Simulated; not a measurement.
# SnSe: further runs on the relaxed cell, part 4 of 4

This session takes SnSe and sets out to relax it again with other functionals.

DFT PBE, scalar-relativistic, plane waves, PAW. Earlier steps stand in the parts before. Steps at another level of theory say so in their titles or inputs.

## (5) Relaxing with r2SCAN

Input file input.yaml:

```yaml
crystal:
  lattice:
    - [0.0, 3.0308108074, 3.0308108074]
    - [3.0308108074, 0.0, 3.0308108074]
    - [3.0308108074, 3.0308108074, 0.0]
  atoms:
    - { symbol: Sn, position: [0.0, 0.0, 0.0] }
    - { symbol: Se, position: [0.5, 0.5, 0.5] }
basis:
  ecutwfc: 500
kpoints:
  mp_grid: { grid: [10, 10, 10] }
hamiltonian:
  xc: r2scan
scf:
  occupations: { method: gaussian, width: 0.02 }
output:
  forces: true
  stress: true
  eigenvalues: true
relax:
  adjacent_minimum: "off"
  f_tol: 0.005
  max_steps: 50
  cell: { stress_tol: 0.05 }
```

Launch:

```
dft run input.yaml --threads 1 --pin off --max-ram 2560MiB --backend cpu --events-out ev --progress --plain --runs-dir out
```

Log:

```text
Warning: RAYON_NUM_THREADS=1 ignored (pool sized by the plan → 1); use --threads N
Engine: dft, x86_64-unknown-linux-gnu
Pseudopotentials: kind: paw
Pseudopotential: Sn, paw, valence charge 14, recommended cutoff 500 eV (meta_gga), Sn.paw
Pseudopotential: Se, paw, valence charge 16, recommended cutoff 500 eV (meta_gga), Se.paw
Functional definition: r2SCAN
  parameter k0 = 0.174
  parameter k1 = 0.065
  parameter a1 = 4.9479
  exchange = r2scan_x(k0 = k0, k1 = k1, a1 = a1)
  correlation = r2scan_c
Crystal: 2 atoms, lattice volume = 55.681 Å³
Basis set: ecut = 500 eV, 1411 PW (Γ), exchange–correlation on 128×128×128 points (64 copies of the dense FFT grid, shifted against one another)
Bands: 19, of which v1, the nominal top of the filled ones, is band 15 counted from 1 (14 counted from 0)
Symmetry: 48 space group operations
Space group: Fm-3m (ITA 225), of the structure as read, at distance tolerance 3.8e-5 Å
k-points: 47 of 1000
Non-local potential: Sn, projectors of the file, l = 0: 2, l = 1: 2, l = 2: 2, l = 3: 2
Non-local potential: Se, projectors of the file, l = 0: 2, l = 1: 2, l = 2: 3, l = 3: 1
PAW form: soft (Blöchl's): semilocal exchange-correlation on the pseudo side does not see the compensation charge
PAW frozen core: Sn, regenerated for the run's functional (the file was generated under x = pbe(κ = 0.804, μ = 0.2195149727645171), c = pbe(β = 0.06672455060314922))
PAW frozen core: Se, regenerated for the run's functional (the file was generated under x = pbe(κ = 0.804, μ = 0.2195149727645171), c = pbe(β = 0.06672455060314922))
PAW one-centre angular grid: Sn, 590 points (default); XC on 249 of its mesh's 2787 points in the sphere
PAW one-centre angular grid: Se, 590 points (default); XC on 160 Gauss nodes
Initial density: superposition of atomic densities (neutral atoms: chi_scale 0, normalization atom), corrected by the library's trained network
Initial wavefunctions: pseudopotential atomic-orbital guess
Functional: x = r2scan, c = r2scan; τ floored in thin density (d = 2e-4 eV/Å³)
SCF iter   1: F=—  HF=-11517.577111 eV  |F-HF|=—  |Δ(HF+E_count)|=         —  Δρ=4.60e-3  dr2=1.63e-2  dr2_τ=2.06e-3  ethr=1.77e-3  ⟨swp⟩=6.1  Hψ=4389  notcnv=0
preconditioner: auto → none  [insulator: Δε(μ)=0.361 eV  Ē_g=9.862 eV  σ=0.020 eV  W_gap=1.00  n_scr=14 (ndim 8)  ℏωp=15.7 eV  f_vac=0.017  D(μ)=0.00/eV (n_scr^D=0)  ε∞_Penn≈3.5]
SCF iter   2: F=—  HF=-11517.581433 eV  |F-HF|=—  |Δ(HF+E_count)|=   4.32e-3  Δρ=1.72e-3  dr2=1.18e-3  dr2_τ=2.22e-4  ethr=5.45e-5  ⟨swp⟩=3.5  Hψ=2226  notcnv=0
SCF iter   3: F=—  HF=-11517.581470 eV  |F-HF|=—  |Δ(HF+E_count)|=   3.63e-5  Δρ=7.46e-4  dr2=2.79e-4  dr2_τ=6.13e-6  ethr=3.94e-6  ⟨swp⟩=2.3  Hψ=1738  notcnv=0
SCF iter   4: F=—  HF=-11517.581516 eV  |F-HF|=—  |Δ(HF+E_count)|=   4.64e-5  Δρ=3.42e-4  dr2=4.25e-5  dr2_τ=1.06e-6  ethr=9.29e-7  ⟨swp⟩=2.0  Hψ=1095  notcnv=0
SCF iter   5: F=—  HF=-11517.581511 eV  |F-HF|=—  |Δ(HF+E_count)|=   4.64e-6  Δρ=6.87e-5  dr2=2.46e-6  dr2_τ=4.85e-8  ethr=1.42e-7  ⟨swp⟩=2.0  Hψ=1130  notcnv=0
SCF iter   6: F=-11517.581511 eV  HF=-11517.581511 eV  |F-HF|=1.22e-8  |Δ(HF+E_count)|=   5.17e-7  Δρ=6.82e-6  dr2=1.46e-8  dr2_τ=4.06e-10  ethr=3.33e-10  ⟨swp⟩=3.4  Hψ=3894  notcnv=0
SCF 1 converged in 6 iterations: F = -11517.581511 eV  dr2 = 1.46e-8
relax step   1: F+E_penalty+E_count = -11517.58151087 eV  Δ(F+E_penalty+E_count) = +0.000e0 eV  max|allowed force component| = 6.705e-30 eV/Å  Δτ_max = 0.0000 Å  P = -1.080 GPa  Ω = 55.681 Å³  (6 SCF iters, dr2 threshold 1.00e-7 eV, accepted)
Crystal: 2 atoms, lattice volume = 54.011 Å³
Basis set: ecut = 500 eV, 1363 PW (Γ), exchange–correlation on 128×128×128 points (64 copies of the dense FFT grid, shifted against one another)
Initial density: handed on by an earlier stage of this run
Initial wavefunctions: those handed on with the density
iter 1 solved again at ethr=1.04e-5 eV; its pass at ethr=3.10e-3 eV (dr2=3.11e-3 eV) is discarded
SCF iter   1: F=—  HF=-11517.573982 eV  |F-HF|=—  |Δ(HF+E_count)|=         —  Δρ=1.56e-3  dr2=3.02e-3  dr2_τ=2.67e-3  ethr=1.04e-5  ⟨swp⟩=2.0  Hψ=5235  notcnv=0
preconditioner: auto → none  [insulator: Δε(μ)=0.491 eV  Ē_g=18.252 eV  σ=0.020 eV  W_gap=1.00  n_scr=14 (ndim 8)  ℏωp=22.6 eV  f_vac=0.015  D(μ)=0.00/eV (n_scr^D=0)  ε∞_Penn≈2.5]
SCF iter   2: F=—  HF=-11517.585136 eV  |F-HF|=—  |Δ(HF+E_count)|=   1.12e-2  Δρ=1.01e-3  dr2=1.07e-3  dr2_τ=6.02e-5  ethr=1.01e-5  ⟨swp⟩=4.0  Hψ=1701  notcnv=0
SCF iter   3: F=—  HF=-11517.584820 eV  |F-HF|=—  |Δ(HF+E_count)|=   3.16e-4  Δρ=3.39e-4  dr2=9.11e-5  dr2_τ=6.90e-7  ethr=3.56e-6  ⟨swp⟩=2.0  Hψ=1231  notcnv=0
SCF iter   4: F=—  HF=-11517.584822 eV  |F-HF|=—  |Δ(HF+E_count)|=   1.82e-6  Δρ=1.07e-4  dr2=1.15e-5  dr2_τ=2.16e-7  ethr=3.04e-7  ⟨swp⟩=2.0  Hψ=1128  notcnv=0
SCF iter   5: F=—  HF=-11517.584819 eV  |F-HF|=—  |Δ(HF+E_count)|=   2.87e-6  Δρ=6.92e-5  dr2=5.20e-6  dr2_τ=8.10e-8  ethr=3.84e-8  ⟨swp⟩=2.0  Hψ=1128  notcnv=0
SCF iter   6: F=—  HF=-11517.584818 eV  |F-HF|=—  |Δ(HF+E_count)|=   1.26e-6  Δρ=1.67e-5  dr2=2.91e-7  dr2_τ=3.43e-9  ethr=1.73e-8  ⟨swp⟩=2.0  Hψ=1028  notcnv=0
SCF iter   7: F=-11517.584818 eV  HF=-11517.584818 eV  |F-HF|=2.07e-8  |Δ(HF+E_count)|=   4.34e-8  Δρ=5.95e-6  dr2=3.74e-8  dr2_τ=6.01e-10  ethr=6.67e-10  ⟨swp⟩=4.6  Hψ=2709  notcnv=0
SCF 2 converged in 7 iterations: F = -11517.584818 eV  dr2 = 3.74e-8
relax step   2: F+E_penalty+E_count = -11517.58481751 eV  Δ(F+E_penalty+E_count) = -3.307e-3 eV  max|allowed force component| = 1.367e-29 eV/Å  Δτ_max = 0.0000 Å  P = +0.498 GPa  Ω = 54.011 Å³  energy of the carried Pulay correction = +5.510e-5 eV  (7 SCF iters, dr2 threshold 2.00e-7 eV, accepted)
Crystal: 2 atoms, lattice volume = 54.527 Å³
iter 1 solved again at ethr=1.27e-6 eV; its pass at ethr=3.10e-3 eV (dr2=3.80e-4 eV) is discarded
SCF iter   1: F=—  HF=-11517.584452 eV  |F-HF|=—  |Δ(HF+E_count)|=         —  Δρ=5.05e-4  dr2=3.17e-4  dr2_τ=2.66e-4  ethr=1.27e-6  ⟨swp⟩=2.1  Hψ=4985  notcnv=0
preconditioner: auto → none  [insulator: Δε(μ)=0.447 eV  Ē_g=18.187 eV  σ=0.020 eV  W_gap=1.00  n_scr=14 (ndim 8)  ℏωp=22.5 eV  f_vac=0.021  D(μ)=0.00/eV (n_scr^D=0)  ε∞_Penn≈2.5]
SCF iter   2: F=—  HF=-11517.585605 eV  |F-HF|=—  |Δ(HF+E_count)|=   1.15e-3  Δρ=3.38e-4  dr2=1.22e-4  dr2_τ=6.71e-6  ethr=1.06e-6  ⟨swp⟩=3.0  Hψ=1619  notcnv=0
SCF iter   3: F=—  HF=-11517.585570 eV  |F-HF|=—  |Δ(HF+E_count)|=   3.53e-5  Δρ=1.12e-4  dr2=1.03e-5  dr2_τ=8.02e-8  ethr=4.06e-7  ⟨swp⟩=2.0  Hψ=1054  notcnv=0
SCF iter   4: F=—  HF=-11517.585570 eV  |F-HF|=—  |Δ(HF+E_count)|=   4.96e-8  Δρ=3.80e-5  dr2=1.42e-6  dr2_τ=2.73e-8  ethr=3.43e-8  ⟨swp⟩=2.0  Hψ=1128  notcnv=0
SCF iter   5: F=—  HF=-11517.585570 eV  |F-HF|=—  |Δ(HF+E_count)|=   3.17e-7  Δρ=2.46e-5  dr2=6.57e-7  dr2_τ=9.60e-9  ethr=4.74e-9  ⟨swp⟩=2.0  Hψ=1128  notcnv=0
SCF iter   6: F=-11517.585569 eV  HF=-11517.585569 eV  |F-HF|=2.31e-8  |Δ(HF+E_count)|=   1.59e-7  Δρ=6.10e-6  dr2=3.86e-8  dr2_τ=4.53e-10  ethr=6.67e-10  ⟨swp⟩=3.3  Hψ=3036  notcnv=0
SCF 3 converged in 6 iterations: F = -11517.585569 eV  dr2 = 3.86e-8
relax step   3: F+E_penalty+E_count = -11517.58556940 eV  Δ(F+E_penalty+E_count) = -7.519e-4 eV  max|allowed force component| = 9.992e-30 eV/Å  Δτ_max = 0.0000 Å  P = -0.016 GPa  Ω = 54.527 Å³  energy of the carried Pulay correction = +3.789e-5 eV  (6 SCF iters, dr2 threshold 2.00e-7 eV, accepted)
Initial wavefunctions: pseudopotential atomic-orbital guess (no wavefunctions were taken with the density)
iter 1 solved again at ethr=8.51e-8 eV; its pass at ethr=3.10e-3 eV (dr2=2.55e-5 eV) is discarded
SCF iter   1: F=—  HF=-11517.585535 eV  |F-HF|=—  |Δ(HF+E_count)|=         —  Δρ=8.34e-6  dr2=4.21e-8  dr2_τ=1.33e-8  ethr=8.51e-8  ⟨swp⟩=3.2  Hψ=6641  notcnv=0
preconditioner: auto → none  [insulator: Δε(μ)=0.456 eV  Ē_g=18.194 eV  σ=0.020 eV  W_gap=1.00  n_scr=14 (ndim 8)  ℏωp=22.5 eV  f_vac=0.020  D(μ)=0.00/eV (n_scr^D=0)  ε∞_Penn≈2.5]
SCF iter   2: F=—  HF=-11517.585535 eV  |F-HF|=—  |Δ(HF+E_count)|=   1.33e-7  Δρ=3.63e-6  dr2=3.03e-9  dr2_τ=9.93e-10  ethr=1.40e-10  ⟨swp⟩=2.1  Hψ=1502  notcnv=0
SCF iter   3: F=—  HF=-11517.585535 eV  |F-HF|=—  |Δ(HF+E_count)|=   2.24e-9  Δρ=1.98e-6  dr2=5.05e-10  dr2_τ=1.60e-10  ethr=1.01e-11  ⟨swp⟩=2.0  Hψ=1598  notcnv=0
SCF iter   4: F=—  HF=-11517.585535 eV  |F-HF|=—  |Δ(HF+E_count)|=   2.11e-9  Δρ=5.11e-7  dr2=3.63e-11  dr2_τ=1.03e-11  ethr=1.68e-12  ⟨swp⟩=2.0  Hψ=1363  notcnv=0
SCF iter   5: F=-11517.585535 eV  HF=-11517.585535 eV  |F-HF|=1.82e-12  |Δ(HF+E_count)|=  1.47e-10  Δρ=6.96e-8  dr2=1.05e-12  dr2_τ=2.00e-13  ethr=1.00e-12  ⟨swp⟩=6.1  Hψ=3630  notcnv=0
SCF 4 converged in 5 iterations: F = -11517.585535 eV  dr2 = 1.05e-12
relax step   4: F+E_penalty+E_count = -11517.58553508 eV  Δ(F+E_penalty+E_count) = +3.432e-5 eV  max|allowed force component| = 1.104e-29 eV/Å  Δτ_max = 0.0000 Å  P = -0.018 GPa  Ω = 54.527 Å³  stress off target by 1.76e-2 GPa  SCF on the basis re-selected at this cell (its energy is not comparable with the rows above)  (5 SCF iters)
basis re-selected at this cell: Δ(F+E_penalty+E_count) = +3.432e-5 eV, ΔP = -0.001 GPa vs the last step (what re-selecting the basis moved, of the pressure what is left beyond the Pulay correction that the steps carried, after the strain that the cell walked since its last selection, with what the two solves' SCF thresholds leave and, on support functions, any second-order correction that the steps lacked; it is no measure of the basis error at this ecutwfc). This SCF's stress stands 1.76e-2 GPa from its target on what of the cell is left free (relax.cell.stress_tol is 5.00e-2 GPa) and its largest allowed force component is 1.10e-29 eV/Å (relax.f_tol is 5.00e-3 eV/Å): within both
SCF converged after 5 iterations
Free energy (F): -11517.585535 eV
Harris-Foulkes:  -11517.585535 eV  (|F-HF|=1.82e-12)
Internal energy: -11517.585535 eV  (E = F + TS)
E sigma→0 (E₀):  -11517.585535 eV
Fermi energy:    9.440543 eV
--- Per-component energies (eV) ---
  E_band       = -498.495082
  E_kinetic    = 303.130534
  E_local      = -3325.132952  (includes V_loc(G=0)·N_el)
  E_nonlocal   = -628.673131
  E_hartree    = 1750.873039
  E_xc         = -474.119593
  E_vxc        = -211.186292  (∫ρ·V_xc dr)
  E_paw        = -6079.977495  (= ΣΔE_a)
  E_vpaw       = -150.146148  (= ΣTr[D̂ρ^β])
  E_aug_tail   = -0.000210  (compensation charges beyond the density's cutoff)
  E_vtau       = 11.767073  (kinetic-family band-sum trace: ∫τ·v_τ [+ j·A + Jᵃ·Aᵃ] dr)
  E_ewald      = -3062.656276
  E_core_change = -1.029450  (= ΣΔE_core)
  E_smearing   = -0.000000  (= −TS)
  E_closure    = 0.000000  (closes the sum)
  Σ components = -11517.585535   (vs F -11517.585535, Δ=0.00e0)
--- Forces (eV/Å), atoms counted from 1 ---
  atom   1  Sn     0.00000000    -0.00000000     0.00000000
  atom   2  Se    -0.00000000     0.00000000    -0.00000000
  max |Σ_I F_I| component: 1.58e-29 eV/Å
--- Stress (GPa, compression-positive) ---
       -0.017569      -0.000000      -0.000000
       -0.000000      -0.017569      -0.000000
       -0.000000      -0.000000      -0.017569
  P = ⅓ Tr σ = -0.0176 GPa (-0.176 kbar)
--- Band table (eV; the first three rows and the last of 47) ---
  k-point 0: bands = ["-39.5767", "-39.5767", "-39.5735", "-39.5735", "-39.5735", "-13.4080", "-13.4080", "-13.4080", "-13.4043", "-13.4043", "-5.5114", "3.9627", "6.5699", "6.5699", "6.5699", "13.5670", "13.5670", "13.5670", "15.2528"]
  k-point 1: bands = ["-39.5767", "-39.5767", "-39.5735", "-39.5735", "-39.5735", "-13.4078", "-13.4074", "-13.4074", "-13.4045", "-13.4045", "-5.4376", "3.4868", "6.5846", "6.5846", "6.9702", "12.9562", "13.0296", "13.0296", "15.2369"]
  k-point 2: bands = ["-39.5767", "-39.5767", "-39.5735", "-39.5735", "-39.5735", "-13.4085", "-13.4085", "-13.4071", "-13.4025", "-13.4025", "-5.2300", "2.5487", "6.6316", "6.6316", "7.6903", "11.8854", "12.0558", "12.0558", "15.3479"]
  k-point 46: bands = ["-39.5767", "-39.5766", "-39.5735", "-39.5734", "-39.5734", "-13.4281", "-13.4063", "-13.4030", "-13.3988", "-13.3902", "-4.2105", "1.9179", "3.7750", "4.3238", "7.6582", "11.1588", "13.6307", "14.5003", "15.8794"]
--- Relaxed structure (3 steps of the walk, 3 accepted, 1 SCFs on fresh bases) ---
  F+E_penalty+E_count = -11517.58553508 eV   max|allowed force component| = 1.104e-29 eV/Å   (the final SCF, on the basis selected at the relaxed cell)
  cell:  # Å, volume = 54.5274 Å³
    - [3.057223219737354e-34, 3.0097343578924374, 3.0097343578924374]
    - [3.0097343578924374, 5.604909236185149e-34, 3.0097343578924374]
    - [3.0097343578924374, 3.0097343578924374, 5.09537203289559e-34]
  atoms:
    - { symbol: Sn, position: [1.8004428042071717e-34, -1.6945344039597053e-34, -1.9063512044545659e-34] }
    - { symbol: Se, position: [0.5000000000000001, 0.5000000000000001, 0.5000000000000001] }
```

Run time: 25 s. Hardware: 1 thread of Intel Xeon Platinum 8175M at 2.50GHz (Skylake/Cascade Lake), shared host; peak memory 0.6 GiB.

The steps of the relaxation:

```
step  energy from step 1 (eV/cell)  largest force component (eV/Å)  pressure (GPa)  volume (Å³)
   1                        0.0000                          0.0000           -1.08        55.68
   2                       -0.0033                          0.0000            0.50        54.01
   3                       -0.0041                          0.0000           -0.02        54.53
   4                       -0.0040                          0.0000           -0.02        54.53
```

Step 1 is the start. Step 4 repeats the geometry before it on a plane-wave basis chosen anew for that cell, so its energy need not be comparable with the rows above.

Lengths and angles in the start's conventional setting:

|  | before | after | change |
| --- | --- | --- | --- |
| a (Å) | 6.062 | 6.019 | -0.7 % |
| b (Å) | 6.062 | 6.019 | -0.7 % |
| c (Å) | 6.062 | 6.019 | -0.7 % |
| volume (Å³/atom) | 27.84 | 27.26 | -2.1 % |
| shortest distance (Å) | 3.031 | 3.010 | -0.7 % |
| space group (0.01 Å) | Fm-3m | Fm-3m | same |

The run keeps the 48 symmetry operations of the start, so it could not have lowered the symmetry.

## (6) One structure, several functionals

Lengths are those of the vectors of the cell that was run.

```csv
functional,a (Å),b (Å),c (Å),volume (Å³/atom),against the listed cell,gap on the mesh (eV)
PBE,4.286,4.286,4.286,27.84,+2.1 %,0.49
PBEsol,4.207,4.207,4.207,26.33,-3.5 %,0.48
PBE+D3(BJ),4.226,4.226,4.226,26.69,-2.1 %,0.52
LDA,4.170,4.170,4.170,25.64,-6.0 %,0.44
r2SCAN,4.256,4.256,4.256,27.26,-0.0 %,0.46
```

## (7) Reading

What follows sums up all 4 parts.

The volumes rise in the order LDA, PBEsol, PBE+D3(BJ), r2SCAN, PBE, over 8.6 %. r2SCAN comes nearest to the reported cell (-0.0 %), which holds thermal expansion that these runs lack. The log warns that the dispersion term switches its coefficients with the atoms' coordination near these geometries, so kinks or extra dips may come from it and not from the bonding.
